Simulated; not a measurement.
**LaP: LDA, GGA and meta-GGA on one cell**

Aim: hold the geometry of LaP and change the functional (LDA, PBEsol, r²SCAN), with LAPW and PAW, to see how pressure and electronic structure move. Some runs scale the volume too.

Method: DFT, scalar-relativistic, functionals as named in each step.

1 further run of the same task is left out (it didn't finish). Runs told in other sessions of the task aren't counted.

### Step 1. The starting structure

Symmetry: Fm-3m, No. 225, cubic system. The conventional cell has a = 6.025 Å, b = 6.025 Å, c = 6.025 Å, α = 90.00°, β = 90.00°, γ = 90.00°. Around La (site symmetry m-3m) lie 6 P at 3.01 Å. P (site symmetry m-3m) is surrounded by 6 La at 3.01 Å.

Coordinates:

```xyz
2
Lattice="0.0000 3.0125 3.0125 3.0125 0.0000 3.0125 3.0125 3.0125 0.0000" Properties=species:S:1:pos:R:3 pbc="T T T"
La    0.0000    0.0000    0.0000
P     3.0125    3.0125    3.0125
```

Atoms are numbered in the order of the input: La1, P2.

### Step 2. LDA, LAPW

Input file input.yaml:

```yaml
crystal:
  lattice:
    - [0.0, 3.0125, 3.0125]
    - [3.0125, 0.0, 3.0125]
    - [3.0125, 3.0125, 0.0]
  atoms:
    - { symbol: La, position: [0.0, 0.0, 0.0] }
    - { symbol: P, position: [0.5, 0.5, 0.5] }
kpoints:
  mp_grid: { grid: [10, 10, 10] }
  band_path:
    path:
      - [0.0, 0.0, 0.0]
      - [0.5, 0.0, 0.5]
      - [0.625, 0.25, 0.625]
      - [0.375, 0.375, 0.75]
      - [0.0, 0.0, 0.0]
      - [0.5, 0.5, 0.5]
      - [0.5, 0.25, 0.75]
      - [0.5, 0.0, 0.5]
    npoints: 5
scf:
  occupations: { method: fermi_dirac, width: 0.03 }
hamiltonian:
  xc: lda
  pseudopotentials: { kind: all_electron, lapw: { basis_error: 0.001 } }
output:
  forces: true
  stress: true
  eigenvalues: true
```

Run with:

```sh
> dft run input.yaml --threads 1 --pin off --max-ram 2048MiB --backend cpu --events-out ev --progress --plain --runs-dir out
```

Standard output, shortened:

```text
LAPW: plane waves up to 6.301 Å⁻¹, error target 1.0e-3 eV per atom; small_component_spin mean_spin; P in spheres of 1.357 Å, 13 of its electrons in bands, Dirac shells []; La in spheres of 1.656 Å, 29 of its electrons in bands, Dirac shells []
[...]
Pseudopotentials: kind: all_electron
Pseudopotential: La, LAPW, valence charge 29, Koelling and Harmon's equation, gaussian nucleus
Pseudopotential: P, LAPW, valence charge 13, Koelling and Harmon's equation, gaussian nucleus
Functional definition: SPW92
[...]
Crystal: 2 atoms, lattice volume = 54.678 Å³
Basis set: ecut = 151.25830219907658 eV, 259 PW (Γ), exchange–correlation at level 2
Bands: 26, of which v1, the nominal top of the filled ones, is band 21 counted from 1 (20 counted from 0)
Symmetry: 48 space group operations
Space group: Fm-3m (ITA 225), of the structure as read, at distance tolerance 3.8e-5 Å
k-points: 47 of 1000
[...]
SCF iter   1: F=—  HF=-240217.199982 eV  |F-HF|=—  |Δ(HF+E_count)|=         —  Δρ=3.18e-2  dr2=1.25e0  ethr=2.98e-3  ⟨swp⟩=2.0  Hψ=7981  notcnv=0
[...]
the basis was enlarged: its passes take 143.0 KiB over the memory plan, 1 of 1 planned eigensolver slots
[...]
SCF iter   7: F=-240216.848620 eV  HF=-240216.848620 eV  |F-HF|=3.06e-9  |Δ(HF+E_count)|=   1.16e-7  Δρ=3.23e-6  dr2=2.97e-9  ethr=7.99e-10  ⟨swp⟩=2.0  Hψ=3998  notcnv=0
[...]
NSCF: frozen V_eff on 36 k-points
SCF converged after 7 iterations
Free energy (F): -240216.848620 eV
[...]
E sigma→0 (E₀):  -240216.848193 eV
Entropy (-TS):   -0.000855 eV (-0.428 meV/atom)
Fermi energy:    11.123361 eV
[...]
--- Forces (eV/Å), atoms counted from 1 ---
  atom   1  La     0.00000000     0.00000000    -0.00000000
  atom   2  P      0.00000000     0.00000000    -0.00000000
[...]
--- Stress (GPa, compression-positive) ---
       -3.206013      -0.000000      -0.000000
       -0.000000      -3.206013      -0.000000
       -0.000000      -0.000000      -3.206013
  P = ⅓ Tr σ = -3.2060 GPa (-32.060 kbar)
--- Band table (eV; the first three rows and the last of 47) ---
  k-point 0: bands = ["-246.5627", "-180.4284", "-180.4284", "-180.4284", "-154.4567", "-105.7979", "-105.7979", "-105.7979", "-84.8020", "-84.8020", "-84.8020", "-84.7805", "-84.7805", "-20.6234", "-4.0919", "-4.0919", "-4.0919", "1.9972", "11.2400", "11.2400", "11.2400", "12.8677", [...]
[...]
```

Wall time 10 s (1 thread of Intel Xeon Platinum 8259CL at 2.50GHz (Skylake/Cascade Lake), shared host); peak memory 0.33 GiB.

This run gives: pressure -3.21 GPa; no gap.

### Step 3. LDA, PAW

input.yaml: that of step 2 with these lines changed.

```diff
@@ -25,3 +25,3 @@
   xc: lda
-  pseudopotentials: { kind: all_electron, lapw: { basis_error: 0.001 } }
+  pseudopotentials: { kind: paw }
 output:
@@ -30 +30,2 @@
   eigenvalues: true
+  efg: { contact_densities: true }
```

Run with:

```sh
> dft run input.yaml --threads 1 --pin off --max-ram 2048MiB --backend cpu --events-out ev --progress --plain --runs-dir out
```

Standard output, shortened:

```text
La: output.efg is read without spin–orbit coupling, which moves field gradients at and beside such atoms by some per cent and up to a factor of two; PAW files take it under magnetization.noncollinear and magnetization.spin_orbit
[...]
Pseudopotentials: kind: paw
Pseudopotential: La, paw, valence charge 11, recommended cutoff 420 eV (normal)
Pseudopotential: P, paw, valence charge 5, recommended cutoff 420 eV (normal)
[... 1 set-up line as earlier in the session ...]
[...]
Crystal: 2 atoms, lattice volume = 54.678 Å³
Basis set: ecut = 420 eV, 1067 PW (Γ)
Bands: 12, of which v1, the nominal top of the filled ones, is band 8 counted from 1 (7 counted from 0)
[... 2 set-up lines as earlier in the session ...]
k-points: 47 of 1000
[...]
Fermi energy:    8.711278 eV
[...]
--- Forces (eV/Å), atoms counted from 1 ---
  atom   1  La     0.00000000    -0.00000000     0.00000000
  atom   2  P      0.00000000    -0.00000000    -0.00000000
[...]
--- Stress (GPa, compression-positive) ---
       -3.232449       0.000000      -0.000000
        0.000000      -3.232449      -0.000000
        0.000000      -0.000000      -3.232449
  P = ⅓ Tr σ = -3.2324 GPa (-32.324 kbar)
--- PAW observables at the nuclei: V_zz in 10²¹ V/m², potentials from the cell's mean, atoms counted from 1 ---
  atom   1  La V_zz =    -0.000000   η = 0.0000   by run symmetry: forbidden
            electrostatic potential = -9874.891199 V   contact ρ = 2238437.137578 e/Å³
  atom   2  P  V_zz =    -0.000000   η = 0.0000   by run symmetry: forbidden
            electrostatic potential = -1498.838593 V   contact ρ = 15881.069852 e/Å³
--- Band table (eV; the first three rows and the last of 47) ---
  k-point 0: bands = ["-23.0400", "-6.5052", "-6.5052", "-6.5052", "-0.4139", "8.8267", "8.8267", "8.8267", "10.4573", "10.4573", "10.4573", "11.2377"]
[...]
```

Wall time 9.8 s (1 thread of Intel Xeon Platinum 8259CL at 2.50GHz (Skylake/Cascade Lake), shared host); peak memory 0.47 GiB.

This run gives: pressure -3.23 GPa; no gap.

### Step 4. PBEsol, LAPW

input.yaml: that of step 3 with these lines changed.

```diff
@@ -24,4 +24,4 @@
 hamiltonian:
-  xc: lda
-  pseudopotentials: { kind: paw }
+  xc: pbesol
+  pseudopotentials: { kind: all_electron, lapw: { basis_error: 0.001 } }
 output:
@@ -30,2 +30 @@
   eigenvalues: true
-  efg: { contact_densities: true }
```

Run with:

```sh
> dft run input.yaml --threads 1 --pin off --max-ram 2048MiB --backend cpu --events-out ev --progress --plain --runs-dir out
```

Standard output, shortened:

```text
LAPW: plane waves up to 6.315 Å⁻¹, error target 1.0e-3 eV per atom; small_component_spin mean_spin; P in spheres of 1.352 Å, 13 of its electrons in bands, Dirac shells []; La in spheres of 1.661 Å, 29 of its electrons in bands, Dirac shells []
[...]
[... 3 set-up lines as earlier in the session ...]
Functional definition: PBEsol
[...]
Crystal: 2 atoms, lattice volume = 54.678 Å³
Basis set: ecut = 151.92525272393354 eV, 259 PW (Γ), exchange–correlation at level 2
Bands: 26, of which v1, the nominal top of the filled ones, is band 21 counted from 1 (20 counted from 0)
[... 2 set-up lines as earlier in the session ...]
k-points: 47 of 1000
[...]
the basis was enlarged: its passes take 226.7 KiB over the memory plan, 1 of 1 planned eigensolver slots
[...]
SCF iter   7: F=-240315.868016 eV  HF=-240315.868016 eV  |F-HF|=9.78e-9  |Δ(HF+E_count)|=   3.23e-7  Δρ=3.30e-6  dr2=2.89e-9  ethr=4.38e-10  ⟨swp⟩=3.0  Hψ=4080  notcnv=0
[...]
NSCF: frozen V_eff on 36 k-points
SCF converged after 7 iterations
Free energy (F): -240315.868016 eV
[...]
E sigma→0 (E₀):  -240315.867600 eV
Entropy (-TS):   -0.000831 eV (-0.416 meV/atom)
Fermi energy:    11.249760 eV
[...]
--- Forces (eV/Å), atoms counted from 1 ---
  atom   1  La    -0.00000000     0.00000000     0.00000000
  atom   2  P      0.00000000    -0.00000000    -0.00000000
[...]
--- Stress (GPa, compression-positive) ---
       -1.697549      -0.000000       0.000000
       -0.000000      -1.697549      -0.000000
        0.000000      -0.000000      -1.697549
  P = ⅓ Tr σ = -1.6975 GPa (-16.975 kbar)
--- Band table (eV; the first three rows and the last of 47) ---
[... band rows left out ...]
[...]
```

Run time: 11 s. Hardware: 1 thread of Intel Xeon Platinum 8259CL at 2.50GHz (Skylake/Cascade Lake), shared host; peak memory 0.33 GiB.

This run gives: pressure -1.70 GPa; no gap.

### Step 5. PBEsol, PAW

input.yaml: that of step 4 with these lines changed.

```diff
@@ -25,3 +25,3 @@
   xc: pbesol
-  pseudopotentials: { kind: all_electron, lapw: { basis_error: 0.001 } }
+  pseudopotentials: { kind: paw }
 output:
@@ -30 +30,2 @@
   eigenvalues: true
+  efg: { contact_densities: true }
```

Run with:

```sh
> dft run input.yaml --threads 1 --pin off --max-ram 2048MiB --backend cpu --events-out ev --progress --plain --runs-dir out
```

Standard output, shortened:

```text
La: output.efg is read without spin–orbit coupling, which moves field gradients at and beside such atoms by some per cent and up to a factor of two; PAW files take it under magnetization.noncollinear and magnetization.spin_orbit
[...]
[... 4 set-up lines as earlier in the session ...]
[...]
Crystal: 2 atoms, lattice volume = 54.678 Å³
Basis set: ecut = 420 eV, 1067 PW (Γ), exchange–correlation on 60×60×60 points (8 copies of the dense FFT grid, shifted against one another)
Bands: 12, of which v1, the nominal top of the filled ones, is band 8 counted from 1 (7 counted from 0)
[... 2 set-up lines as earlier in the session ...]
k-points: 47 of 1000
[...]
Fermi energy:    8.840805 eV
[...]
--- Forces (eV/Å), atoms counted from 1 ---
  atom   1  La    -0.00000000     0.00000000    -0.00000000
  atom   2  P      0.00000000    -0.00000000    -0.00000000
[...]
--- Stress (GPa, compression-positive) ---
       -1.718908       0.000000       0.000000
       -0.000000      -1.718908       0.000000
       -0.000000       0.000000      -1.718908
  P = ⅓ Tr σ = -1.7189 GPa (-17.189 kbar)
--- PAW observables at the nuclei: V_zz in 10²¹ V/m², potentials from the cell's mean, atoms counted from 1 ---
  atom   1  La V_zz =    +0.000000   η = 0.0000   by run symmetry: forbidden
            electrostatic potential = -9874.593261 V   contact ρ = 2244023.784492 e/Å³
  atom   2  P  V_zz =    -0.000000   η = 0.0000   by run symmetry: forbidden
            electrostatic potential = -1498.436397 V   contact ρ = 15963.145263 e/Å³
--- Band table (eV; the first three rows and the last of 47) ---
  k-point 0: bands = ["-22.8568", "-6.3623", "-6.3623", "-6.3623", "-0.3017", "8.9588", "8.9588", "8.9588", "10.6051", "10.6051", "10.6051", "11.4622"]
[...]
```

Run time: 6 s. Hardware: 1 thread of Intel Xeon Platinum 8259CL at 2.50GHz (Skylake/Cascade Lake), shared host; peak memory 0.47 GiB.

Result: pressure -1.72 GPa; no gap.

### Step 6. r²SCAN, LAPW

input.yaml: that of step 5 with these lines changed.

```diff
@@ -24,4 +24,4 @@
 hamiltonian:
-  xc: pbesol
-  pseudopotentials: { kind: paw }
+  xc: r2scan
+  pseudopotentials: { kind: all_electron, lapw: { basis_error: 0.001 } }
 output:
@@ -30,2 +30 @@
   eigenvalues: true
-  efg: { contact_densities: true }
```

Run with:

```sh
> dft run input.yaml --threads 1 --pin off --max-ram 2048MiB --backend cpu --events-out ev --progress --plain --runs-dir out
```

Standard output, shortened:

```text
LAPW: plane waves up to 6.313 Å⁻¹, error target 1.0e-3 eV per atom; small_component_spin mean_spin; P in spheres of 1.350 Å, 13 of its electrons in bands, Dirac shells []; La in spheres of 1.662 Å, 29 of its electrons in bands, Dirac shells []
[...]
[... 3 set-up lines as earlier in the session ...]
Functional definition: r2SCAN
[...]
Crystal: 2 atoms, lattice volume = 54.678 Å³
Basis set: ecut = 151.86149870341467 eV, 259 PW (Γ), exchange–correlation at level 3
Bands: 26, of which v1, the nominal top of the filled ones, is band 21 counted from 1 (20 counted from 0)
[... 2 set-up lines as earlier in the session ...]
k-points: 47 of 1000
[...]
the basis was enlarged: its passes take 3.1 MiB over the memory plan, 1 of 1 planned eigensolver slots
[...]
SCF iter   7: F=-240453.286062 eV  HF=-240453.286062 eV  |F-HF|=6.89e-8  |Δ(HF+E_count)|=   6.74e-6  Δρ=3.96e-6  dr2=1.09e-8  dr2_τ=2.52e-8  ethr=8.00e-9  ⟨swp⟩=2.0  Hψ=3998  notcnv=0
[...]
NSCF: frozen V_eff on 36 k-points
SCF converged after 7 iterations
Free energy (F): -240453.286062 eV
[...]
E sigma→0 (E₀):  -240453.285933 eV
Entropy (-TS):   -0.000258 eV (-0.129 meV/atom)
Fermi energy:    11.450413 eV
[...]
--- Forces (eV/Å), atoms counted from 1 ---
  atom   1  La    -0.00000000     0.00000000     0.00000000
  atom   2  P      0.00000000     0.00000000    -0.00000000
[...]
--- Stress (GPa, compression-positive) ---
        1.853274       0.000000      -0.000000
        0.000000       1.853274      -0.000000
       -0.000000      -0.000000       1.853274
  P = ⅓ Tr σ = 1.8533 GPa (18.533 kbar)
--- Band table (eV; the first three rows and the last of 47) ---
[... band rows left out ...]
[...]
```

Run time: 12 s. Hardware: 1 thread of Intel Xeon Platinum 8259CL at 2.50GHz (Skylake/Cascade Lake), shared host; peak memory 0.38 GiB.

Result: pressure 1.85 GPa; gap 0.05 eV, indirect from Γ to X.

### Step 7. r²SCAN, PAW

input.yaml: that of step 6 with these lines changed.

```diff
@@ -25,3 +25,3 @@
   xc: r2scan
-  pseudopotentials: { kind: all_electron, lapw: { basis_error: 0.001 } }
+  pseudopotentials: { kind: paw }
 output:
@@ -30 +30,2 @@
   eigenvalues: true
+  efg: { contact_densities: true }
```

Run with:

```sh
> dft run input.yaml --threads 1 --pin off --max-ram 2048MiB --backend cpu --events-out ev --progress --plain --runs-dir out
```

Standard output, shortened:

```text
La: output.efg is read without spin–orbit coupling, which moves field gradients at and beside such atoms by some per cent and up to a factor of two; PAW files take it under magnetization.noncollinear and magnetization.spin_orbit
[...]
[... 1 set-up line as earlier in the session ...]
Pseudopotential: La, paw, valence charge 11, recommended cutoff 500 eV (meta_gga)
Pseudopotential: P, paw, valence charge 5, recommended cutoff 500 eV (meta_gga)
[... 1 set-up line as earlier in the session ...]
[...]
Crystal: 2 atoms, lattice volume = 54.678 Å³
Basis set: ecut = 500 eV, 1411 PW (Γ), exchange–correlation on 128×128×128 points (64 copies of the dense FFT grid, shifted against one another)
Bands: 12, of which v1, the nominal top of the filled ones, is band 8 counted from 1 (7 counted from 0)
[... 2 set-up lines as earlier in the session ...]
k-points: 47 of 1000
[...]
Fermi energy:    9.044505 eV
[...]
--- Forces (eV/Å), atoms counted from 1 ---
  atom   1  La    -0.00000000     0.00000000     0.00000000
  atom   2  P      0.00000000    -0.00000000    -0.00000000
[...]
--- Stress (GPa, compression-positive) ---
        1.840498       0.000000      -0.000000
        0.000000       1.840498       0.000000
        0.000000      -0.000000       1.840498
  P = ⅓ Tr σ = 1.8405 GPa (18.405 kbar)
--- PAW observables at the nuclei: V_zz in 10²¹ V/m², potentials from the cell's mean, atoms counted from 1 ---
  atom   1  La V_zz =    +0.000000   η = 0.0000   by run symmetry: forbidden
            electrostatic potential = -9873.682374 V   contact ρ = 2245800.789575 e/Å³
  atom   2  P  V_zz =    +0.000000   η = 0.0000   by run symmetry: forbidden
            electrostatic potential = -1498.619512 V   contact ρ = 15994.481199 e/Å³
--- Band table (eV; the first three rows and the last of 47) ---
  k-point 0: bands = ["-23.8725", "-6.9649", "-6.9649", "-6.9649", "-0.6346", "9.0190", "9.0190", "9.0190", "10.9873", "10.9873", "10.9873", "11.7992"]
[...]
```

It took 10 s on 1 thread of Intel Xeon Platinum 8259CL at 2.50GHz (Skylake/Cascade Lake), shared host; peak memory 0.6 GiB.

This run gives: pressure 1.84 GPa; gap 0.05 eV, indirect from Γ to X.

### Step 8. r²SCAN, LAPW, volume × 1.04

Input file input.yaml:

```yaml
crystal:
  lattice:
    - [0.0, 3.052142704, 3.052142704]
    - [3.052142704, 0.0, 3.052142704]
    - [3.052142704, 3.052142704, 0.0]
  atoms:
    - { symbol: La, position: [0.0, 0.0, 0.0] }
    - { symbol: P, position: [0.5, 0.5, 0.5] }
kpoints:
  mp_grid: { grid: [10, 10, 10] }
scf:
  occupations: { method: fermi_dirac, width: 0.03 }
hamiltonian:
  xc: r2scan
  pseudopotentials: { kind: all_electron, lapw: { basis_error: 0.001 } }
output:
  forces: true
  stress: true
  eigenvalues: true
```

Run with:

```sh
> dft run input.yaml --threads 1 --pin off --max-ram 2048MiB --backend cpu --events-out ev --progress --plain --runs-dir out
```

Standard output, shortened:

```text
LAPW: plane waves up to 6.236 Å⁻¹, error target 1.0e-3 eV per atom; small_component_spin mean_spin; P in spheres of 1.369 Å, 13 of its electrons in bands, Dirac shells []; La in spheres of 1.683 Å, 29 of its electrons in bands, Dirac shells []
[...]
[... 4 set-up lines as earlier in the session ...]
[...]
Crystal: 2 atoms, lattice volume = 56.865 Å³
Basis set: ecut = 148.15992380960432 eV, 259 PW (Γ), exchange–correlation at level 3
Bands: 26, of which v1, the nominal top of the filled ones, is band 21 counted from 1 (20 counted from 0)
[... 2 set-up lines as earlier in the session ...]
k-points: 47 of 1000
[...]
the basis was enlarged: its passes take 3.3 MiB over the memory plan, 1 of 1 planned eigensolver slots
[...]
SCF iter   7: F=-240453.290060 eV  HF=-240453.290059 eV  |F-HF|=9.84e-8  |Δ(HF+E_count)|=   4.59e-6  Δρ=5.96e-6  dr2=3.30e-8  dr2_τ=3.10e-8  ethr=7.62e-9  ⟨swp⟩=2.2  Hψ=4005  notcnv=0
[...]
SCF converged after 7 iterations
Free energy (F): -240453.290060 eV
[...]
E sigma→0 (E₀):  -240453.290001 eV
Entropy (-TS):   -0.000117 eV (-0.058 meV/atom)
Fermi energy:    10.948988 eV
[...]
--- Forces (eV/Å), atoms counted from 1 ---
  atom   1  La    -0.00000000     0.00000000    -0.00000000
  atom   2  P      0.00000000    -0.00000000     0.00000000
[...]
--- Stress (GPa, compression-positive) ---
       -1.171095       0.000000       0.000000
        0.000000      -1.171095      -0.000000
        0.000000      -0.000000      -1.171095
  P = ⅓ Tr σ = -1.1711 GPa (-11.711 kbar)
--- Band table (eV; the first three rows and the last of 47) ---
[... band rows left out ...]
[...]
```

Run time: 10 s. Hardware: 1 thread of Intel Xeon Platinum 8259CL at 2.50GHz (Skylake/Cascade Lake), shared host; peak memory 0.39 GiB.

This run gives: pressure -1.17 GPa; gap on the k mesh 0.14 eV.

### Step 9. r²SCAN, PAW, volume × 1.04

input.yaml: that of step 8 with these lines changed.

```diff
@@ -14,3 +14,3 @@
   xc: r2scan
-  pseudopotentials: { kind: all_electron, lapw: { basis_error: 0.001 } }
+  pseudopotentials: { kind: paw }
 output:
@@ -19 +19,6 @@
   eigenvalues: true
+  efg: { contact_densities: true }
+  write_density: true
+  write_potential: true
+  elf: true
+  volumetric_format: npy
```

Run with:

```sh
> dft run input.yaml --threads 1 --pin off --max-ram 2048MiB --backend cpu --events-out ev --progress --plain --runs-dir out
```

Standard output, shortened:

```text
La: output.efg is read without spin–orbit coupling, which moves field gradients at and beside such atoms by some per cent and up to a factor of two; PAW files take it under magnetization.noncollinear and magnetization.spin_orbit
[...]
[... 4 set-up lines as earlier in the session ...]
[...]
Crystal: 2 atoms, lattice volume = 56.865 Å³
Basis set: ecut = 500 eV, 1459 PW (Γ), exchange–correlation on 128×128×128 points (64 copies of the dense FFT grid, shifted against one another)
Bands: 12, of which v1, the nominal top of the filled ones, is band 8 counted from 1 (7 counted from 0)
[... 2 set-up lines as earlier in the session ...]
k-points: 47 of 1000
[...]
Fermi energy:    8.635035 eV
[...]
--- Forces (eV/Å), atoms counted from 1 ---
  atom   1  La    -0.00000000     0.00000000     0.00000000
  atom   2  P      0.00000000     0.00000000     0.00000000
[...]
--- Stress (GPa, compression-positive) ---
       -1.181665       0.000000      -0.000000
        0.000000      -1.181665      -0.000000
       -0.000000      -0.000000      -1.181665
  P = ⅓ Tr σ = -1.1817 GPa (-11.817 kbar)
--- PAW observables at the nuclei: V_zz in 10²¹ V/m², potentials from the cell's mean, atoms counted from 1 ---
  atom   1  La V_zz =    +0.000000   η = 0.0000   by run symmetry: forbidden
            electrostatic potential = -9872.895873 V   contact ρ = 2245799.726856 e/Å³
  atom   2  P  V_zz =    +0.000000   η = 0.0000   by run symmetry: forbidden
            electrostatic potential = -1497.981039 V   contact ρ = 15994.478145 e/Å³
--- Band table (eV; the first three rows and the last of 47) ---
  k-point 0: bands = ["-24.4806", "-7.5729", "-7.5729", "-7.5729", "-1.0021", "8.5626", "8.5626", "8.5626", "10.5397", "10.5397", "10.5397", "11.3064"]
[...]
```

It took 9.7 s on 1 thread of Intel Xeon Platinum 8259CL at 2.50GHz (Skylake/Cascade Lake), shared host; peak memory 0.59 GiB.

This run gives: pressure -1.18 GPa; gap on the k mesh 0.14 eV.

### Step 10. Comparison

| run | pressure (GPa) | gap on the k mesh (eV) | SCF cycles, by the record's count |
| --- | --- | --- | --- |
| LDA, LAPW | -3.21 | none | 7 |
| LDA, PAW | -3.23 | none | 6 |
| PBEsol, LAPW | -1.70 | none | 7 |
| PBEsol, PAW | -1.72 | none | 6 |
| r²SCAN, LAPW | 1.85 | 0.05 | 7 |
| r²SCAN, PAW | 1.84 | 0.05 | 7 |
| r²SCAN, LAPW, volume × 1.04 | -1.17 | 0.14 | 7 |
| r²SCAN, PAW, volume × 1.04 | -1.18 | 0.14 | 6 |

### Step 11. Results

| quantity | value |
| --- | --- |
| pressure, LDA (LAPW) | -3.21 GPa |
| pressure, PBEsol (LAPW) | -1.70 GPa |
| pressure, r²SCAN (LAPW) | 1.85 GPa |
| pressure, r²SCAN, LAPW, volume × 1.04 | -1.17 GPa |
| gap, LDA | none |
| gap, PBEsol | none |
| gap, r²SCAN | 0.05 eV |

In words: LAPW pressures run LDA (-3.2 GPa) < PBEsol (-1.7 GPa) < r²SCAN (1.9 GPa); a lower pressure means a smaller equilibrium volume. A straight line through the two r²SCAN volumes puts zero pressure near 28.01 Å³/atom. Over the pairs set side by side here (LDA, PBEsol, r²SCAN, r²SCAN), PAW stays within 0.03 GPa of LAPW. Spin-orbit coupling is left out, though the cell holds La; in elements this heavy it can shift bands and gaps by tenths of an eV.
